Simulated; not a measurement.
# AlAg: single points about a listed cell, part 2 of 2

A set of self-consistent runs on AlAg under further strains and shifts, distortions that keep the symmetry, other functionals, to map its energy surface near the listed cell.

DFT PBE, scalar-relativistic, plane waves, PAW. The steps go on from the part before.

### Step 6. A distortion that keeps the symmetry

What differs from the listed cell: strain xx, yy, zz, yz, xz, xy = -1.8, -1.8, -3.3, +0.0, +0.0, +0.0 %; atoms moved by 0.03 Å root mean square, at most 0.04 Å.

input.yaml

```yaml
crystal:
  lattice:
    - [1.4609885148, 0.8435021124, 8.6658556093]
    - [-1.4609885148, 0.8435021124, 8.6658556093]
    - [0.0, -1.6870042246, 8.6658556093]
  atoms:
    - { symbol: Al, position: [0.3761461752, 0.3761461752, 0.3761461752] }
    - { symbol: Al, position: [0.6238538248, 0.6238538248, 0.6238538248] }
    - { symbol: Ag, position: [0.8782785762, 0.8782785762, 0.8782785762] }
    - { symbol: Ag, position: [0.1217214238, 0.1217214238, 0.1217214238] }
basis:
  ecutwfc: 420
kpoints:
  mp_grid: { grid: [18, 18, 18] }
hamiltonian:
  xc: pbe
scf:
  occupations: { method: gaussian, width: 0.1 }
output:
  forces: true
  stress: true
  eigenvalues: true
```

Output, cut to the lines that bear on the results:

```text
Warning: RAYON_NUM_THREADS=1 ignored (pool sized by the plan → 1); use --threads N
[...]
Pseudopotentials: kind: paw
Pseudopotential: Al, paw, valence charge 3, recommended cutoff 420 eV (normal), Al.paw
Pseudopotential: Ag, paw, valence charge 19, recommended cutoff 420 eV (normal), Ag.paw
Functional definition: PBE
[...]
Crystal: 4 atoms, lattice volume = 64.076 Å³
Basis set: ecut = 420 eV, 1247 PW (Γ), FFT grids on a1−a3, a2−a3, a3, exchange–correlation on 40×40×120 points (8 copies of the dense FFT grid, shifted against one another)
Bands: 27, of which v1, the nominal top of the filled ones, is band 22 counted from 1 (21 counted from 0)
Symmetry: 12 space group operations
Space group: R-3m (ITA 166), of the structure as read, at distance tolerance 4.0e-5 Å
k-points: 580 of 5832
[...]
SCF iter   1: F=—  HF=-16256.190212 eV  |F-HF|=—  |Δ(HF+E_count)|=         —  Δρ=2.37e-3  dr2=2.02e-2  ethr=1.77e-3  ⟨swp⟩=5.7  Hψ=63343  notcnv=0
[...]
SCF iter   7: F=-16256.188953 eV  HF=-16256.188953 eV  |F-HF|=3.97e-9  |Δ(HF+E_count)|=   6.33e-8  Δρ=4.00e-6  dr2=1.09e-8  ethr=2.27e-10  ⟨swp⟩=5.4  Hψ=63268  notcnv=0
[...]
SCF converged after 7 iterations
Free energy (F): -16256.188953 eV
[...]
E sigma→0 (E₀):  -16256.184997 eV
Entropy (-TS):   -0.007912 eV (-1.978 meV/atom)
Fermi energy:    13.740162 eV
[...]
--- Forces (eV/Å), atoms counted from 1 ---
  atom   1  Al    -0.00000000    -0.00000000    -0.45356184
  atom   2  Al     0.00000000     0.00000000     0.45356184
  atom   3  Ag    -0.00000000    -0.00000000    -0.19369778
  atom   4  Ag     0.00000000     0.00000000     0.19369778
[...]
--- Stress (GPa, compression-positive) ---
        6.128458      -0.000000       0.000000
       -0.000000       6.128458       0.000000
        0.000000       0.000000       9.190658
  P = ⅓ Tr σ = 7.1492 GPa (71.492 kbar)
--- Band table (eV; the first three rows and the last of 580) ---
[... band rows left out ...]
[...]
```

Run time: 48 s. Hardware: 1 thread of an Arm CPU, shared host; peak memory 0.86 GiB.

### Step 7. A change within a subgroup

Against the listed cell: strain xx, yy, zz, yz, xz, xy = -2.9, -2.9, -4.4, +0.0, +0.0, +0.0 %; atoms moved by 0.03 Å root mean square, at most 0.04 Å.

input.yaml

```yaml
crystal:
  lattice:
    - [1.4438945787, 0.8336329238, 8.5628901574]
    - [-1.4438945787, 0.8336329238, 8.5628901574]
    - [0.0, -1.6672658474, 8.5628901574]
  atoms:
    - { symbol: Al, position: [0.3730190299, 0.3730190299, 0.3730190299] }
    - { symbol: Al, position: [0.6260427679, 0.6260427679, 0.6260427679] }
    - { symbol: Ag, position: [0.8796071578, 0.8796071578, 0.8796071578] }
    - { symbol: Ag, position: [0.1213310443, 0.1213310443, 0.1213310443] }
basis:
  ecutwfc: 420
kpoints:
  mp_grid: { grid: [15, 15, 15] }
hamiltonian:
  xc: pbe
scf:
  occupations: { method: gaussian, width: 0.1 }
output:
  forces: true
  stress: true
  eigenvalues: true
  populations: true
```

Output, cut to the lines that bear on the results:

```text
Warning: RAYON_NUM_THREADS=1 ignored (pool sized by the plan → 1); use --threads N
[...]
Pseudopotentials: kind: paw
Pseudopotential: Al, paw, valence charge 3, recommended cutoff 420 eV (normal), Al.paw
Pseudopotential: Ag, paw, valence charge 19, recommended cutoff 420 eV (normal), Ag.paw
Functional definition: PBE
[...]
Crystal: 4 atoms, lattice volume = 61.842 Å³
Basis set: ecut = 420 eV, 1205 PW (Γ), FFT grids on a1−a3, a2−a3, a3, exchange–correlation on 40×40×120 points (8 copies of the dense FFT grid, shifted against one another)
Bands: 27, of which v1, the nominal top of the filled ones, is band 22 counted from 1 (21 counted from 0)
Symmetry: 6 space group operations
Space group: R3m (ITA 160), of the structure as read, at distance tolerance 4.0e-5 Å
k-points: 344 of 3375 (time reversal used)
[...]
SCF converged after 7 iterations
Free energy (F): -16256.078617 eV
[...]
E sigma→0 (E₀):  -16256.076056 eV
Entropy (-TS):   -0.005122 eV (-1.280 meV/atom)
Fermi energy:    14.320944 eV
[...]
--- Forces (eV/Å), atoms counted from 1 ---
  atom   1  Al     0.00000000     0.00000000     0.47829821
  atom   2  Al     0.00000000    -0.00000000    -0.24148983
  atom   3  Ag     0.00000000    -0.00000000    -0.32816045
  atom   4  Ag     0.00000000     0.00000000     0.09139413
[...]
--- Stress (GPa, compression-positive) ---
       10.196257      -0.000000      -0.000000
       -0.000000      10.196257       0.000000
       -0.000000       0.000000      14.408809
  P = ⅓ Tr σ = 11.6004 GPa (116.004 kbar)
--- Band table (eV; the first three rows and the last of 344) ---
[... band rows left out ...]
[...]
--- Löwdin populations: 4 sites ---
  site symbol       q [e]
     0     Al      3.2359
     1     Al      3.2441
     2     Ag     18.5925
     3     Ag     18.6049
  spilling = 0.007333 (of n_electrons = 44.000000)
```

Wall time 60 s (1 thread of an Arm CPU, shared host); peak memory 0.62 GiB.

By site:

| atom | Löwdin electrons |
| --- | --- |
| Al1 | 3.24 |
| Al2 | 3.24 |
| Ag3 | 18.59 |
| Ag4 | 18.60 |

The Löwdin counts miss 0.32 of the 44 electrons, which the atomic orbitals do not span, so they are no charges.

### Step 8. A distortion that keeps the symmetry

The change: strain xx, yy, zz, yz, xz, xy = +6.5, +6.5, +0.5, +0.0, +0.0, +0.0 %; atoms moved by 0.25 Å root mean square, at most 0.33 Å.

input.yaml

```yaml
crystal:
  lattice:
    - [1.5849009547, 0.9150429929, 9.0089841692]
    - [-1.5849009547, 0.9150429929, 9.0089841692]
    - [0.0, -1.8300859857, 9.0089841692]
  atoms:
    - { symbol: Al, position: [0.3868140753, 0.3868140753, 0.3868140753] }
    - { symbol: Al, position: [0.6131859247, 0.6131859247, 0.6131859247] }
    - { symbol: Ag, position: [0.8734006056, 0.8734006056, 0.8734006056] }
    - { symbol: Ag, position: [0.1265993944, 0.1265993944, 0.1265993944] }
basis:
  ecutwfc: 420
kpoints:
  mp_grid: { grid: [18, 18, 18] }
hamiltonian:
  xc: pbe
scf:
  occupations: { method: gaussian, width: 0.1 }
output:
  forces: true
  stress: true
  eigenvalues: true
```

Output, cut to the lines that bear on the results:

```text
Warning: RAYON_NUM_THREADS=1 ignored (pool sized by the plan → 1); use --threads N
[...]
Pseudopotentials: kind: paw
Pseudopotential: Al, paw, valence charge 3, recommended cutoff 420 eV (normal), Al.paw
Pseudopotential: Ag, paw, valence charge 19, recommended cutoff 420 eV (normal), Ag.paw
Functional definition: PBE
[...]
Crystal: 4 atoms, lattice volume = 78.392 Å³
Basis set: ecut = 420 eV, 1513 PW (Γ), FFT grids on a1−a3, a2−a3, a3, exchange–correlation on 48×48×128 points (8 copies of the dense FFT grid, shifted against one another)
Bands: 27, of which v1, the nominal top of the filled ones, is band 22 counted from 1 (21 counted from 0)
Symmetry: 12 space group operations
Space group: R-3m (ITA 166), of the structure as read, at distance tolerance 4.3e-5 Å
k-points: 580 of 5832
[...]
SCF iter   1: F=—  HF=-16255.584784 eV  |F-HF|=—  |Δ(HF+E_count)|=         —  Δρ=2.54e-3  dr2=1.46e-2  ethr=1.77e-3  ⟨swp⟩=5.7  Hψ=61857  notcnv=0
[...]
SCF iter   7: F=-16255.583876 eV  HF=-16255.583876 eV  |F-HF|=2.98e-9  |Δ(HF+E_count)|=   3.20e-9  Δρ=4.36e-6  dr2=1.36e-8  ethr=2.27e-10  ⟨swp⟩=6.7  Hψ=58766  notcnv=0
[...]
SCF converged after 7 iterations
Free energy (F): -16255.583876 eV
[...]
E sigma→0 (E₀):  -16255.579730 eV
Entropy (-TS):   -0.008293 eV (-2.073 meV/atom)
Fermi energy:    10.522254 eV
[...]
--- Forces (eV/Å), atoms counted from 1 ---
  atom   1  Al     0.00000000    -0.00000000    -1.02386017
  atom   2  Al    -0.00000000     0.00000000     1.02386017
  atom   3  Ag     0.00000000     0.00000000     0.25912615
  atom   4  Ag     0.00000000    -0.00000000    -0.25912615
[...]
--- Stress (GPa, compression-positive) ---
       -4.975199      -0.000000       0.000000
       -0.000000      -4.975199       0.000000
        0.000000       0.000000      -2.255799
  P = ⅓ Tr σ = -4.0687 GPa (-40.687 kbar)
--- Band table (eV; the first three rows and the last of 580) ---
[... band rows left out ...]
[...]
```

It took 54 s on 1 thread of an Arm CPU, shared host; peak memory 0.97 GiB.

### Step 9. Summary of results

This closing draws on all 2 parts.

```
step                                          case  energy (meV/atom)  pressure (GPa)  largest force (eV/Å)  gap on the mesh (eV)
   2                    a change within a subgroup               +0.0            -1.8                  2.09                  0.00
   3           functional and cell changed: r2SCAN                n/a             2.7                  0.10                  0.00
   4  another functional, on a distorted cell: LDA                n/a            -3.9                  0.98                  0.00
   5                a distortion of lower symmetry            -123.4*            14.3                  1.13                  0.00
   6          a distortion that keeps the symmetry            -211.5*             7.1                  0.45                  0.00
   7                    a change within a subgroup            -184.3*            11.6                  0.48                  0.00
   8          a distortion that keeps the symmetry             -60.2*            -4.1                  1.02                  0.00
```

Energies are counted from step 2, with the smearing taken to zero; a star marks another k mesh, which can shift energies by itself, so starred rows don't rank against the others. Other atoms or functionals have another zero of energy (n/a). A gap of 0.00 means none on the mesh at this level.

What this shows: Among the distorted cells of the listed formula and level the largest force, 2.09 eV/Å, acts on Al1 in step 2. The pressure is 14.3 GPa in the smallest cell and -4.1 GPa in the largest; between them shape and moved atoms count too. The distorted cells of the listed formula and level show no gap on the mesh.
